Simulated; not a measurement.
# BiTe3O2: what a guessed cell relaxes into, part 3 of 4

Where does this trial cell of BiTe3O2 go when cell and atoms are let free?

DFT PBE, scalar-relativistic, plane waves, PAW. The steps go on from the part before.

## (4) Coarse relaxation, continued

The end of the coarse run is made exact in the group found at a tolerance of 0.06 Å and reduced to its primitive cell.

The input, input.yaml:

```yaml
crystal:
  lattice:
    - [3.1448276381, -6.5114884274, 0.0]
    - [3.1448276381, 6.5114884274, 0.0]
    - [0.0, 0.0, 3.451521065]
  atoms:
    - { symbol: Bi, position: [0.0, 0.0, 0.0] }
    - { symbol: Te, position: [0.7477557379, 0.2522442621, 0.0] }
    - { symbol: Te, position: [0.2522442621, 0.7477557379, 0.0] }
    - { symbol: Te, position: [0.5, 0.5, 0.5] }
    - { symbol: O, position: [0.5, 0.0, 0.5] }
    - { symbol: O, position: [0.0, 0.5, 0.5] }
basis:
  ecutwfc: 420
kpoints:
  mp_grid: { grid: [4, 4, 6] }
hamiltonian:
  xc: pbe
scf:
  occupations: { method: gaussian, width: 0.1 }
  lower_state_search: "off"
output:
  forces: true
  stress: true
  eigenvalues: true
relax:
  adjacent_minimum: "off"
  f_tol: 0.04
  max_steps: 70
  cell: { stress_tol: 0.4 }
```

Launch:

```console
$ dft run input.yaml --threads 1 --pin off --max-ram 2560MiB --backend cpu --events-out ev --progress --plain --runs-dir out
```

Output:

```text
Warning: RAYON_NUM_THREADS=1 ignored (pool sized by the plan → 1); use --threads N
Engine: dft, x86_64-unknown-linux-gnu
Pseudopotentials: kind: paw
Pseudopotential: Bi, paw, valence charge 15, recommended cutoff 420 eV (normal), Bi.paw
Pseudopotential: Te, paw, valence charge 16, recommended cutoff 420 eV (normal), Te.paw
Pseudopotential: O, paw, valence charge 6, recommended cutoff 420 eV (normal), O.paw
Functional definition: PBE
  parameter kappa = 0.804
  parameter beta = 0.06672455060314922
  exchange = pbe_x(kappa = kappa, mu = beta*pi^2/3)
  correlation = pbe_c(beta = beta)
Crystal: 6 atoms, lattice volume = 141.357 Å³
Basis set: ecut = 420 eV, 2753 PW (Γ), exchange–correlation on 100×100×48 points (8 copies of the dense FFT grid, shifted against one another)
Bands: 45, of which v1, the nominal top of the filled ones, is band 38 counted from 1 (37 counted from 0)
Symmetry: 8 space group operations
Space group: Cmmm (ITA 65), of the structure as read, at distance tolerance 5.2e-5 Å
k-points: 28 of 96
Non-local potential: Bi, projectors of the file, l = 0: 2, l = 1: 2, l = 2: 2, l = 3: 2
Non-local potential: Te, projectors of the file, l = 0: 2, l = 1: 2, l = 2: 2, l = 3: 2
Non-local potential: O, projectors of the file, l = 0: 2, l = 1: 2, l = 2: 1
PAW form: soft (Blöchl's): semilocal exchange-correlation on the pseudo side does not see the compensation charge
PAW one-centre angular grid: Bi, 590 points (default); XC on 64 Gauss nodes
PAW one-centre angular grid: Te, 590 points (default); XC on 64 Gauss nodes
PAW one-centre angular grid: O, 110 points (default); XC on 64 Gauss nodes
Initial density: superposition of atomic densities (neutral atoms: chi_scale 0, normalization atom), corrected by the library's trained network
Initial wavefunctions: pseudopotential atomic-orbital guess
Functional: x = pbe(κ = 0.804, μ = 0.2195149727645171), c = pbe(β = 0.06672455060314922)
SCF iter   1: F=—  HF=-34466.511649 eV  |F-HF|=—  |Δ(HF+E_count)|=         —  Δρ=3.28e-3  dr2=2.69e-2  ethr=1.77e-3  ⟨swp⟩=7.8  Hψ=5294  notcnv=0
preconditioner: auto → Kerker (q_TF=auto, 2.455 Å⁻¹)  [metal: Δε(μ)=0.027 eV  Ē_g=7.849 eV  σ=0.100 eV  W_gap=0.15  n_scr=32 (ndim 8)  ℏωp=17.4 eV  f_vac=0.000  D(μ)=3.73/eV (n_scr^D=28)]
SCF iter   2: F=—  HF=-34466.507042 eV  |F-HF|=—  |Δ(HF+E_count)|=   4.61e-3  Δρ=2.03e-3  dr2=1.18e-2  ethr=3.59e-5  ⟨swp⟩=2.0  Hψ=1830  notcnv=0
SCF iter   3: F=—  HF=-34466.505057 eV  |F-HF|=—  |Δ(HF+E_count)|=   1.98e-3  Δρ=5.23e-4  dr2=6.88e-4  ethr=1.58e-5  ⟨swp⟩=2.0  Hψ=1599  notcnv=0
SCF iter   4: F=—  HF=-34466.504850 eV  |F-HF|=—  |Δ(HF+E_count)|=   2.07e-4  Δρ=3.11e-4  dr2=1.87e-4  ethr=9.17e-7  ⟨swp⟩=2.1  Hψ=1869  notcnv=0
SCF iter   5: F=—  HF=-34466.504842 eV  |F-HF|=—  |Δ(HF+E_count)|=   7.69e-6  Δρ=1.31e-4  dr2=2.31e-5  ethr=2.50e-7  ⟨swp⟩=2.0  Hψ=2270  notcnv=0
SCF iter   6: F=—  HF=-34466.504776 eV  |F-HF|=—  |Δ(HF+E_count)|=   6.67e-5  Δρ=3.91e-5  dr2=3.03e-6  ethr=3.08e-8  ⟨swp⟩=2.0  Hψ=2272  notcnv=0
SCF iter   7: F=—  HF=-34466.504776 eV  |F-HF|=—  |Δ(HF+E_count)|=   3.19e-7  Δρ=1.20e-5  dr2=2.75e-7  ethr=4.04e-9  ⟨swp⟩=2.0  Hψ=1990  notcnv=0
SCF iter   8: F=-34466.504776 eV  HF=-34466.504776 eV  |F-HF|=9.20e-9  |Δ(HF+E_count)|=   2.42e-7  Δρ=4.25e-6  dr2=2.76e-8  ethr=1.33e-10  ⟨swp⟩=10.2  Hψ=5751  notcnv=0
SCF 1 converged in 8 iterations: F = -34466.504776 eV  dr2 = 2.76e-8
relax step   1: F+E_penalty+E_count = -34466.50477620 eV  Δ(F+E_penalty+E_count) = +0.000e0 eV  max|allowed force component| = 1.708e-1 eV/Å  Δτ_max = 0.0000 Å  P = -0.165 GPa  Ω = 141.357 Å³  (8 SCF iters, dr2 threshold 1.00e-7 eV, accepted)
Crystal: 6 atoms, lattice volume = 139.949 Å³
Basis set: ecut = 420 eV, 2713 PW (Γ), exchange–correlation on 100×100×48 points (8 copies of the dense FFT grid, shifted against one another)
Initial density: handed on by an earlier stage of this run
Initial wavefunctions: those handed on with the density
iter 1 solved again at ethr=1.99e-5 eV; its pass at ethr=3.10e-3 eV (dr2=1.50e-2 eV) is discarded
SCF iter   1: F=—  HF=-34466.546902 eV  |F-HF|=—  |Δ(HF+E_count)|=         —  Δρ=4.01e-3  dr2=1.59e-2  ethr=1.99e-5  ⟨swp⟩=2.1  Hψ=6897  notcnv=0
preconditioner: auto → Kerker (q_TF=auto, 2.459 Å⁻¹)  [metal: Δε(μ)=0.018 eV  Ē_g=7.881 eV  σ=0.100 eV  W_gap=0.10  n_scr=32 (ndim 8)  ℏωp=17.5 eV  f_vac=0.000  D(μ)=2.74/eV (n_scr^D=12)]
SCF iter   2: F=—  HF=-34466.544671 eV  |F-HF|=—  |Δ(HF+E_count)|=   2.23e-3  Δρ=2.29e-3  dr2=6.62e-3  ethr=1.99e-5  ⟨swp⟩=1.0  Hψ=1260  notcnv=0
SCF iter   3: F=—  HF=-34466.543259 eV  |F-HF|=—  |Δ(HF+E_count)|=   1.41e-3  Δρ=3.71e-4  dr2=2.44e-4  ethr=8.83e-6  ⟨swp⟩=2.0  Hψ=1676  notcnv=0
SCF iter   4: F=—  HF=-34466.543253 eV  |F-HF|=—  |Δ(HF+E_count)|=   6.03e-6  Δρ=1.06e-4  dr2=2.67e-5  ethr=3.25e-7  ⟨swp⟩=2.5  Hψ=2054  notcnv=0
SCF iter   5: F=—  HF=-34466.543254 eV  |F-HF|=—  |Δ(HF+E_count)|=   1.36e-6  Δρ=3.46e-5  dr2=3.30e-6  ethr=3.56e-8  ⟨swp⟩=2.4  Hψ=2189  notcnv=0
SCF iter   6: F=-34466.543254 eV  HF=-34466.543254 eV  |F-HF|=2.02e-7  |Δ(HF+E_count)|=   8.29e-8  Δρ=9.76e-6  dr2=3.91e-7  ethr=8.00e-10  ⟨swp⟩=7.4  Hψ=5515  notcnv=0
SCF 2 converged in 6 iterations: F = -34466.543254 eV  dr2 = 3.91e-7
relax step   2: F+E_penalty+E_count = -34466.54325393 eV  Δ(F+E_penalty+E_count) = -3.848e-2 eV  max|allowed force component| = 3.833e-2 eV/Å  Δτ_max = 0.0533 Å  P = -0.353 GPa  Ω = 139.949 Å³  energy of the carried Pulay correction = +1.765e-3 eV  (6 SCF iters, dr2 threshold 6.00e-7 eV, accepted)
Crystal: 6 atoms, lattice volume = 139.921 Å³
Basis set: ecut = 420 eV, 2725 PW (Γ), exchange–correlation on 100×100×48 points (8 copies of the dense FFT grid, shifted against one another)
iter 1 solved again at ethr=2.22e-6 eV; its pass at ethr=3.10e-3 eV (dr2=1.67e-3 eV) is discarded
SCF iter   1: F=—  HF=-34466.558322 eV  |F-HF|=—  |Δ(HF+E_count)|=         —  Δρ=1.39e-3  dr2=1.89e-3  ethr=2.22e-6  ⟨swp⟩=2.6  Hψ=6779  notcnv=0
preconditioner: auto → Kerker (q_TF=auto, 2.459 Å⁻¹)  [metal: Δε(μ)=0.018 eV  Ē_g=7.882 eV  σ=0.100 eV  W_gap=0.10  n_scr=32 (ndim 8)  ℏωp=17.5 eV  f_vac=0.000  D(μ)=3.19/eV (n_scr^D=14)]
SCF iter   2: F=—  HF=-34466.558107 eV  |F-HF|=—  |Δ(HF+E_count)|=   2.15e-4  Δρ=8.05e-4  dr2=8.10e-4  ethr=2.22e-6  ⟨swp⟩=1.0  Hψ=1260  notcnv=0
SCF iter   3: F=—  HF=-34466.557961 eV  |F-HF|=—  |Δ(HF+E_count)|=   1.46e-4  Δρ=1.38e-4  dr2=2.49e-5  ethr=1.08e-6  ⟨swp⟩=2.0  Hψ=1683  notcnv=0
SCF iter   4: F=—  HF=-34466.557908 eV  |F-HF|=—  |Δ(HF+E_count)|=   5.33e-5  Δρ=3.17e-5  dr2=2.28e-6  ethr=3.31e-8  ⟨swp⟩=2.2  Hψ=2019  notcnv=0
iter 5 did not close the SCF: its close was put off for the readings that it lacked (scf_convergence_deferred on its scf_iter line)
SCF iter   5: F=-34466.557908 eV  HF=-34466.557908 eV  |F-HF|=7.32e-8  |Δ(HF+E_count)|=   3.48e-7  Δρ=9.91e-6  dr2=2.11e-7  ethr=3.04e-9  ⟨swp⟩=2.2  Hψ=1913  notcnv=0
SCF iter   6: F=-34466.557908 eV  HF=-34466.557908 eV  |F-HF|=1.58e-8  |Δ(HF+E_count)|=   1.65e-8  Δρ=2.76e-6  dr2=3.15e-8  ethr=2.81e-10  ⟨swp⟩=3.8  Hψ=5375  notcnv=0
SCF 3 converged in 6 iterations: F = -34466.557908 eV  dr2 = 3.15e-8
relax step   3: F+E_penalty+E_count = -34466.55790830 eV  Δ(F+E_penalty+E_count) = -1.465e-2 eV  max|allowed force component| = 1.910e-2 eV/Å  Δτ_max = 0.0131 Å  P = -0.097 GPa  Ω = 139.921 Å³  energy of the carried Pulay correction = +1.802e-3 eV  (6 SCF iters, dr2 threshold 6.00e-7 eV, accepted)
Basis set: ecut = 420 eV, 2725 PW (Γ), exchange–correlation on 96×96×48 points (8 copies of the dense FFT grid, shifted against one another)
Initial wavefunctions: pseudopotential atomic-orbital guess (no wavefunctions were taken with the density)
iter 1 solved again at ethr=1.72e-7 eV; its pass at ethr=3.10e-3 eV (dr2=1.29e-4 eV) is discarded
SCF iter   1: F=—  HF=-34466.556426 eV  |F-HF|=—  |Δ(HF+E_count)|=         —  Δρ=1.61e-4  dr2=2.20e-6  ethr=1.72e-7  ⟨swp⟩=3.6  Hψ=8662  notcnv=0
preconditioner: auto → Kerker (q_TF=auto, 2.459 Å⁻¹)  [metal: Δε(μ)=0.039 eV  Ē_g=7.885 eV  σ=0.100 eV  W_gap=0.21  n_scr=32 (ndim 8)  ℏωp=17.5 eV  f_vac=0.000  D(μ)=3.15/eV (n_scr^D=14)]
SCF iter   2: F=—  HF=-34466.556568 eV  |F-HF|=—  |Δ(HF+E_count)|=   1.43e-4  Δρ=8.26e-5  dr2=5.73e-7  ethr=2.93e-9  ⟨swp⟩=2.2  Hψ=2129  notcnv=0
SCF iter   3: F=—  HF=-34466.556640 eV  |F-HF|=—  |Δ(HF+E_count)|=   7.12e-5  Δρ=3.03e-6  dr2=8.43e-9  ethr=7.64e-10  ⟨swp⟩=2.0  Hψ=1735  notcnv=0
iter 4 did not close the SCF: its close was put off for the readings that it lacked (scf_convergence_deferred on its scf_iter line)
SCF iter   4: F=-34466.556640 eV  HF=-34466.556640 eV  |F-HF|=9.39e-10  |Δ(HF+E_count)|=   1.71e-8  Δρ=7.87e-7  dr2=2.03e-9  ethr=1.12e-11  ⟨swp⟩=2.0  Hψ=2311  notcnv=0
iter 5 did not close the SCF: its close was put off for the readings that it lacked (scf_convergence_deferred on its scf_iter line)
SCF iter   5: F=-34466.556640 eV  HF=-34466.556640 eV  |F-HF|=2.62e-10  |Δ(HF+E_count)|=  2.91e-11  Δρ=3.29e-7  dr2=6.25e-10  ethr=2.71e-12  ⟨swp⟩=1.1  Hψ=1337  notcnv=0
SCF iter   6: F=-34466.556640 eV  HF=-34466.556640 eV  |F-HF|=1.46e-11  |Δ(HF+E_count)|=  1.53e-10  Δρ=1.09e-7  dr2=4.54e-11  ethr=1.00e-12  ⟨swp⟩=4.1  Hψ=4555  notcnv=0
SCF 4 converged in 6 iterations: F = -34466.556640 eV  dr2 = 4.54e-11
relax step   4: F+E_penalty+E_count = -34466.55663966 eV  Δ(F+E_penalty+E_count) = +1.269e-3 eV  max|allowed force component| = 1.910e-2 eV/Å  Δτ_max = 0.0000 Å  P = -0.111 GPa  Ω = 139.921 Å³  stress off target by 2.38e-1 GPa  SCF on the basis re-selected at this cell (its energy is not comparable with the rows above)  (6 SCF iters)
basis re-selected at this cell: Δ(F+E_penalty+E_count) = +1.269e-3 eV, ΔP = -0.015 GPa vs the last step (what re-selecting the basis moved, of the pressure what is left beyond the Pulay correction that the steps carried, after the strain that the cell walked since its last selection, with what the two solves' SCF thresholds leave and, on support functions, any second-order correction that the steps lacked; it is no measure of the basis error at this ecutwfc). The dense FFT grid was sized anew with the basis: this SCF ran on 48×48×24 points, the steps before it on 50×50×24, so part of this shift can come from that change (see relax.cell in the input reference). This SCF's stress stands 2.38e-1 GPa from its target on what of the cell is left free (relax.cell.stress_tol is 4.00e-1 GPa) and its largest allowed force component is 1.91e-2 eV/Å (relax.f_tol is 4.00e-2 eV/Å): within both
SCF converged after 6 iterations
Free energy (F): -34466.556640 eV
Harris-Foulkes:  -34466.556640 eV  (|F-HF|=1.46e-11)
Internal energy: -34466.540870 eV  (E = F + TS)
E sigma→0 (E₀):  -34466.548755 eV
Entropy (-TS):   -0.015770 eV (-2.628 meV/atom)
Fermi energy:    10.027893 eV
--- Per-component energies (eV) ---
  E_band       = -854.040554
  E_kinetic    = 1187.609097
  E_local      = -5849.588814  (includes V_loc(G=0)·N_el)
  E_nonlocal   = -276.144009
  E_hartree    = 3109.337371
  E_xc         = -670.388168
  E_vxc        = -642.908176  (∫ρ·V_xc dr)
  E_paw        = -24962.150214  (= ΣΔE_a)
  E_vpaw       = -1491.687046  (= ΣTr[D̂ρ^β])
  E_aug_tail   = 0.003553  (compensation charges beyond the density's cutoff)
  E_ewald      = -7005.219686
  E_smearing   = -0.015770  (= −TS)
  E_closure    = 0.000000  (closes the sum)
  Σ components = -34466.556640   (vs F -34466.556640, Δ=0.00e0)
--- Forces (eV/Å), atoms counted from 1 ---
  atom   1  Bi     0.00000000     0.00000000     0.00000000
  atom   2  Te     0.00000000     0.01910414    -0.00000000
  atom   3  Te     0.00000000    -0.01910414     0.00000000
  atom   4  Te     0.00000000    -0.00000000     0.00000000
  atom   5  O      0.00000000     0.00000000     0.00000000
  atom   6  O      0.00000000     0.00000000     0.00000000
  max |Σ_I F_I| component: 1.58e-30 eV/Å
--- Stress (GPa, compression-positive) ---
       -0.198234      -0.000000       0.000000
       -0.000000      -0.237986       0.000000
        0.000000       0.000000       0.102351
  P = ⅓ Tr σ = -0.1113 GPa (-1.113 kbar)
--- Band table (eV; the first three rows and the last of 28) ---
  k-point 0: bands = ["-28.3371", "-28.2845", "-28.2786", "-28.2533", "-28.0907", "-28.0886", "-28.0411", "-28.0164", "-28.0023", "-27.9622", "-26.8082", "-26.7974", "-26.7215", "-26.7028", "-26.6843", "-13.1860", "-13.1310", "-13.1287", "-13.1028", "-13.0887", "-9.7119", "-8.7761", "-2.1616", "-2.1128", "-0.1929", "-0.0699", "3.6704", "3.7374", "5.4171", "5.5508", "5.5874", "6.7765", "7.1826", "7.7284", "8.3504", "8.6390", "9.7773", "10.7081", "10.9003", "11.9911", "13.1994", "13.6374", "14.5821", "15.0527", "15.1586"]
  k-point 1: bands = ["-28.3331", "-28.2878", "-28.2738", "-28.2553", "-28.0920", "-28.0898", "-28.0410", "-28.0163", "-28.0004", "-27.9613", "-26.8040", "-26.7987", "-26.7227", "-26.7027", "-26.6834", "-13.1548", "-13.1301", "-13.1252", "-13.1133", "-13.0987", "-9.5622", "-8.6734", "-2.0776", "-1.8119", "-0.8840", "0.0035", "3.8097", "3.9691", "4.8282", "5.6345", "5.8474", "6.0103", "7.3020", "8.2916", "8.4256", "8.7943", "9.4465", "9.6251", "11.4522", "11.7173", "12.5771", "12.5791", "13.1313", "14.4039", "15.4850"]
  k-point 2: bands = ["-28.3253", "-28.2944", "-28.2643", "-28.2591", "-28.0945", "-28.0921", "-28.0406", "-28.0161", "-27.9963", "-27.9596", "-26.8012", "-26.7958", "-26.7251", "-26.7025", "-26.6816", "-13.1344", "-13.1294", "-13.1282", "-13.1187", "-13.0812", "-9.2164", "-8.4543", "-2.7967", "-0.9624", "-0.8218", "0.2509", "2.2339", "3.5384", "4.8467", "6.1096", "6.4638", "6.7378", "6.8731", "7.5674", "7.7657", "8.5552", "9.4440", "9.8184", "10.8811", "11.0287", "11.0487", "11.9257", "13.2465", "13.9606", "16.3449"]
  k-point 27: bands = ["-28.3214", "-28.2977", "-28.2610", "-28.2596", "-28.0958", "-28.0933", "-28.0405", "-28.0160", "-27.9942", "-27.9587", "-26.8024", "-26.7917", "-26.7264", "-26.7025", "-26.6806", "-13.1449", "-13.1287", "-13.1271", "-13.1271", "-13.0484", "-9.0097", "-8.3370", "-3.2966", "-0.5637", "-0.1167", "0.2490", "1.6380", "2.2189", "6.2860", "6.3069", "6.3902", "6.9030", "7.5844", "7.9213", "7.9268", "8.3126", "8.4216", "8.5247", "9.3766", "10.3320", "11.4594", "12.3685", "12.6850", "14.2508", "14.6531"]
--- Relaxed structure (3 steps of the walk, 3 accepted, 1 SCFs on fresh bases) ---
  F+E_penalty+E_count = -34466.55663966 eV   max|allowed force component| = 1.910e-2 eV/Å   (the final SCF, on the basis selected at the relaxed cell)
  cell:  # Å, volume = 139.9206 Å³
    - [3.0696404054630664, -6.482088753860011, -5.120799827513202e-18]
    - [3.0696404054630664, 6.482088753860011, 5.1207998275132e-18]
    - [-7.656489937745533e-34, 2.7143638004387162e-18, 3.5160024745732685]
  atoms:
    - { symbol: Bi, position: [1.1809456348653833e-34, -9.002568363814093e-35, -8.718664847856161e-37] }
    - { symbol: Te, position: [0.7446649650823014, 0.2553350349176988, 6.473617851447256e-19] }
    - { symbol: Te, position: [0.2553350349176988, 0.7446649650823014, -6.473617851447258e-19] }
    - { symbol: Te, position: [0.5, 0.5, 0.49999999999999994] }
    - { symbol: O, position: [0.5, 2.7650888534677486e-17, 0.49999999999999994] }
    - { symbol: O, position: [2.786026269658034e-17, 0.5, 0.49999999999999994] }
```

Wall time 72 s (1 thread of Intel Xeon at 2.50GHz (Skylake/Cascade Lake), shared host); peak memory 0.51 GiB.

Relaxation path:

| step | E - E(step 1) (eV/cell) | largest force component (eV/Å) | pressure (GPa) | volume (Å³) |
| --- | --- | --- | --- | --- |
| 1 | 0.0000 | 0.1708 | -0.16 | 141.36 |
| 2 | -0.0385 | 0.0383 | -0.35 | 139.95 |
| 3 | -0.0531 | 0.0191 | -0.10 | 139.92 |
| 4 | -0.0519 | 0.0191 | -0.11 | 139.92 |

Step 1 is the start. Step 4 repeats the geometry before it on a plane-wave basis chosen anew for that cell, so its energy need not be comparable with the rows above.

Lengths and angles in the start's conventional setting:

|  | before | after | change |
| --- | --- | --- | --- |
| a (Å) | 6.290 | 6.139 | -2.4 % |
| b (Å) | 13.023 | 12.964 | -0.5 % |
| c (Å) | 3.452 | 3.516 | +1.9 % |
| volume (Å³/atom) | 23.56 | 23.32 | -1.0 % |
| shortest distance (Å) | 2.335 | 2.335 | 0.0 % |
| space group (0.01 Å) | Cmmm | Cmmm | same |

Forces and stress were held to the start's 8 operations: a distortion of lower symmetry was not tested.

[end of part 3 of 4]
